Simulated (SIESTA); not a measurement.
Set up this calculation in SIESTA 5.4.2, as the native input.

- Task: single point
- Functional: PBEsol
- Potentials or basis: PseudoDojo 0.4 standard (PBEsol files)
- Basis: DZP (energy shift 0.003 Ry; two zetas on semicore shells)
- Grid cutoff: 800 Ry
- Energy shift: 0.003 Ry
- k mesh: 7 × 7 × 6
- Occupations: fermi-dirac, width 0.05 eV
- Spin: no spin polarisation

The system is InCu.

```
In Cu
1.0
     4.17664    0.00000    0.00000
    -2.08832    3.61707    0.00000
     0.00000    0.00000    4.93565
In Cu
2 2
Cartesian
  2.0883 1.2057 3.7017
  0.0000 2.4114 1.2339
  0.0000 0.0000 0.0000
  0.0000 0.0000 2.4678
```

The cell comes from a database or a generator and needn't be the stable form of this composition.

These files were run (other wordings do the same):

InCu.fdf

```
SystemName                      InCu
SystemLabel                     InCu
NumberOfSpecies                 2
NumberOfAtoms                   4
%block ChemicalSpeciesLabel
  1  49 In
  2  29 Cu
%endblock ChemicalSpeciesLabel

LatticeConstant                 1.0 Ang
%block LatticeVectors
     4.1766380098     0.0000000000     0.0000000000
    -2.0883190049     3.6170746189     0.0000000000
     0.0000000000     0.0000000000     4.9356549200
%endblock LatticeVectors
AtomicCoordinatesFormat         Fractional
%block AtomicCoordinatesAndAtomicSpecies
     0.6666666667     0.3333333333     0.7500000000  1  In
     0.3333333333     0.6666666667     0.2500000000  1  In
     0.0000000000     0.0000000000     0.0000000000  2  Cu
     0.0000000000     0.0000000000     0.5000000000  2  Cu
%endblock AtomicCoordinatesAndAtomicSpecies

%block kgrid.MonkhorstPack
    7   0   0  0.0
    0   7   0  0.0
    0   0   6  0.0
%endblock kgrid.MonkhorstPack
XC.Functional                   GGA
XC.Authors                      PBEsol
PAO.BasisSize                   DZP
PAO.EnergyShift                 0.003 Ry
Mesh.Cutoff                     800 Ry
OccupationFunction              FD
ElectronicTemperature           0.05 eV
MaxSCFIterations                120
SCF.MustConverge                false
SCF.Mixer.Method                Pulay
SCF.Mixer.Weight                0.25
SCF.Mixer.History               8
SCF.DM.Tolerance                5.0e-05
SCF.H.Tolerance                 1.0e-03 eV
WriteForces                     true
Charge.Mulliken                 end
Charge.Hirshfeld                end
Charge.Voronoi                  end
SaveRho                         true
SaveElectrostaticPotential      true
%block PAO.Basis
  In 4
  n=5 0 2
    6.955 0.000
  n=5 1 2
    9.500 0.000
  n=4 2 2
    4.114 0.000
  n=5 2 1
    9.500
  Cu 5
  n=3 0 2
    2.374 0.000
  n=4 0 2
    7.224 0.000
  n=3 1 2
    2.662 0.000
  n=4 1 1
    7.224
  n=3 2 2
    4.908 0.000
%endblock PAO.Basis
```

Potentials or basis: PseudoDojo 0.4 standard (PBEsol files), DZP (energy shift 0.003 Ry; two zetas on semicore shells).

Run with:

```bash
$ siesta InCu.fdf > InCu.out 2>&1
```

It gave:

The pressure is -2.2 GPa and the band gap on the k mesh is none (metal or under the smearing width). 

Caveat: Mulliken charges of long-ranged orbitals can have an unphysical sign; short orbitals over semicore shells can move pressures by several GPa; the basis of atomic orbitals isn't converged, which shifts pressures, moduli and gaps.

Run time: 2 min on 1 thread of AMD EPYC 9R45 96-Core Processor (Zen 5), on a shared host, peak memory 0.61 GiB.
